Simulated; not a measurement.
**C₂H₁₀AsGa: trial inputs and their diagnosis**

3 inputs were typed for C₂H₁₀AsGa. Each is run as it stands; the log then has to tell whether the result can be used.

The runs use an electronic-structure code, Gaussian basis; the settings change from run to run.

### Step 1. The geometry

An earlier PBE0-D4 in a triple-zeta def2 set relaxation fixed the geometry.

SMILES `[CH3][GaH-]([CH3])[AsH3+]`, 14 atoms, charge 0, spin multiplicity 1.

Atoms are counted from 1 here; the program's logs count them from 0.

Bond lengths: C1–Ga2 1.987 Å, C1–H5 1.093 Å, C1–H6 1.094 Å, C1–H7 1.092 Å, Ga2–C3 1.987 Å, Ga2–As4 2.738 Å, Ga2–H8 1.585 Å, C3–H9 1.094 Å, C3–H10 1.092 Å, C3–H11 1.093 Å, As4–H12 1.511 Å, As4–H13 1.512 Å, As4–H14 1.512 Å. Angles: Ga2–C1–H5 112.0°, Ga2–C1–H6 109.0°, Ga2–C1–H7 112.3°, H5–C1–H6 107.4°, H5–C1–H7 108.6°, H6–C1–H7 107.3°, C1–Ga2–C3 119.2°, C1–Ga2–As4 97.3°, C1–Ga2–H8 118.6°, C3–Ga2–As4 97.3°, C3–Ga2–H8 118.7°, As4–Ga2–H8 93.9°, Ga2–C3–H9 109.0°, Ga2–C3–H10 112.3°, Ga2–C3–H11 112.0°, H9–C3–H10 107.3°, H9–C3–H11 107.4°, H10–C3–H11 108.6° and more.

### Step 2. Attempt 1

The input, in.yaml:

```yaml
crystal:
  periodic: [false, false, false]
  atoms:
    - {symbol: C, position_ang: [-1.220597, 1.203555, -1.109854]}
    - {symbol: Ga, position_ang: [-0.330182, 0.648731, 0.577757]}
    - {symbol: C, position_ang: [1.621182, 0.957288, 0.792043]}
    - {symbol: As, position_ang: [-0.203149, -2.033466, 0.041366]}
    - {symbol: H, position_ang: [-0.602267, 0.995485, -1.986280]}
    - {symbol: H, position_ang: [-1.395365, 2.283538, -1.082520]}
    - {symbol: H, position_ang: [-2.190830, 0.720786, -1.244698]}
    - {symbol: H, position_ang: [-1.216608, 0.458259, 1.877457]}
    - {symbol: H, position_ang: [1.789980, 2.007827, 1.048144]}
    - {symbol: H, position_ang: [2.050946, 0.354227, 1.594689]}
    - {symbol: H, position_ang: [2.170953, 0.754141, -0.130034]}
    - {symbol: H, position_ang: [-0.851436, -3.049960, 0.951803]}
    - {symbol: H, position_ang: [1.131209, -2.737619, -0.055887]}
    - {symbol: H, position_ang: [-0.767034, -2.591993, -1.245387]}
basis:
  gaussian: {orbitals: pcseg-2}
magnetization: {spin_polarized: true, initial_magnetization: 2}
hamiltonian: {xc: {name: LC-wPBE}}
kpoints: {mp_grid: {grid: [2, 2, 2]}}
output: {forces: true}
```

The run is started by

```console
dft run in.yaml --threads 4 --pin off --events-out ev --progress --plain --max-ram 11315MiB
```

What it wrote:

```text
Error: invalid value for `basis.gaussian`: such a run doesn't read kpoints; remove what it names
```

Wall time 0.05 s (4 threads of Arm Neoverse V2, shared host).

What is wrong: The program refused the input. The input holds a key that doesn't belong there. It also asks for charge 0 and multiplicity 3, another species or state than the molecule above. To mend it, remove the key, or spell it as the input reference has it, and set charge and spin to those of the species named.

### Step 3. Attempt 2

The input, in.yaml:

```yaml
crystal:
  periodic: [false, false, false]
  atoms:
    - {symbol: C, position_ang: [-1.492180, 1.313813, -1.132058]}
    - {symbol: Ga, position_ang: [-0.252883, 0.730021, 0.550766]}
    - {symbol: C, position_ang: [1.734229, 0.764931, 0.992060]}
    - {symbol: As, position_ang: [-0.486553, -1.884961, 0.010618]}
    - {symbol: H, position_ang: [-0.554289, 0.914924, -1.995814]}
    - {symbol: H, position_ang: [-1.421882, 2.475828, -1.253989]}
    - {symbol: H, position_ang: [-2.358330, 0.344304, -1.019787]}
    - {symbol: H, position_ang: [-1.082152, 0.568649, 1.807728]}
    - {symbol: H, position_ang: [1.640556, 1.811290, 1.565624]}
    - {symbol: H, position_ang: [2.410826, 0.421618, 1.615073]}
    - {symbol: H, position_ang: [2.003953, 0.982853, -0.064742]}
    - {symbol: H, position_ang: [-0.922752, -2.967225, 0.902914]}
    - {symbol: H, position_ang: [0.976814, -2.741033, -0.083879]}
    - {symbol: H, position_ang: [-0.693199, -2.717196, -1.149681]}
basis:
  gaussian: {orbitals: aug-pcseg-2}
magnetization: {spin_polarized: true, initial_magnetization: 6}
hamiltonian: {xc: {name: HF}}
scf: {lower_state_search: off}
```

The command is unchanged.

What it wrote, cut to the lines that bear on the results:

```text
Functional definition: HF
  name "HF"
  cite "Fock, Z. Phys. 61, 126 (1930) doi:10.1007/BF01340294"
  parent pbe
[...]
2260 factors; their error is unknown
[...]
mean field -115331.97411159 eV, -4238.3718737812 hartree, gradient 1.7e-6 eV, S^2 12.048409; 0 other end points of the search recorded, 0 dependent functions left out
reference -115331.97411159 eV, -4238.3718737812 hartree; 46, 40 occupied and 394, 400 virtual orbitals, 2260 factors
Total energy: -115331.97411159 eV, -4238.3718737812 hartree
Checks for a lower state left out: stability, starts, cluster_reference, orbital_swaps, neighbouring_geometries, increment
```

It took 32 s on 4 threads of Arm Neoverse V2, shared host; peak memory 2.9 GiB.

**Diagnosis.** It ended without an error, which proves nothing about the input. The spin is set far too high for this molecule. Its coordinates are also moved off the relaxed structure (shortest distance 0.98 Å, against 1.09 Å), and have to be restored too. It asks for 6 unpaired electrons; the ground state has 0. Its energy belongs to an excited spin state, not the ground state. To mend it, set initial_magnetization back to that of the ground state.

### Step 4. Attempt 3

The input, in.yaml:

```yaml
crystal:
  periodic: [false, false, false]
  atoms:
    - {symbol: C, position_ang: [-1.220597, 1.203555, -1.109854]}
    - {symbol: Ga, position_ang: [-0.330182, 0.648731, 0.577757]}
    - {symbol: C, position_ang: [1.621182, 0.957288, 0.792043]}
    - {symbol: As, position_ang: [-0.203149, -2.033466, 0.041366]}
    - {symbol: H, position_ang: [-0.602267, 0.995485, -1.986280]}
    - {symbol: H, position_ang: [-1.395365, 2.283538, -1.082520]}
    - {symbol: H, position_ang: [-2.190830, 0.720786, -1.244698]}
    - {symbol: H, position_ang: [-1.216608, 0.458259, 1.877457]}
    - {symbol: H, position_ang: [2.050946, 0.354227, 1.594689]}
    - {symbol: H, position_ang: [2.050946, 0.354227, 1.594689]}
    - {symbol: H, position_ang: [2.170953, 0.754141, -0.130034]}
    - {symbol: H, position_ang: [-0.851436, -3.049960, 0.951803]}
    - {symbol: H, position_ang: [1.131209, -2.737619, -0.055887]}
    - {symbol: H, position_ang: [-0.767034, -2.591993, -1.245387]}
basis:
  gaussian: {orbitals: aug-cc-pVTZ}
hamiltonian: {xc: {name: PBE0}, dispersion: d3bjatm}
scf: {lower_state_search: full}
output: {forces: true}
```

The command is unchanged.

What it wrote:

```text
Error: two nuclei lie on one point
```

Run time: 0.05 s. Hardware: 4 threads of Arm Neoverse V2, shared host.

What is wrong: Refused before any calculation. One atom was put on top of another. The shortest distance is 0.00 Å (H9–H10), against 1.09 Å in the relaxed molecule. Fix: restore the atom's position.

### Step 5. Summary

| attempt | level | ended | cause | time |
| --- | --- | --- | --- | --- |
| 1 | LC-wPBE/pcseg-2 | refused | the input holds a key that doesn't belong there | 0.05 s |
| 2 | HF/aug-pcseg-2 | converged | the spin is set far too high for this molecule | 32 s |
| 3 | PBE0/aug-cc-pVTZ | refused | one atom was put on top of another | 0.05 s |

**Reading.** 2 refused, 1 converged. A refusal costs next to no computing time. The dangerous case is the input that converges on a wrong geometry, charge, spin, basis or grid: often only a look at the input shows it.
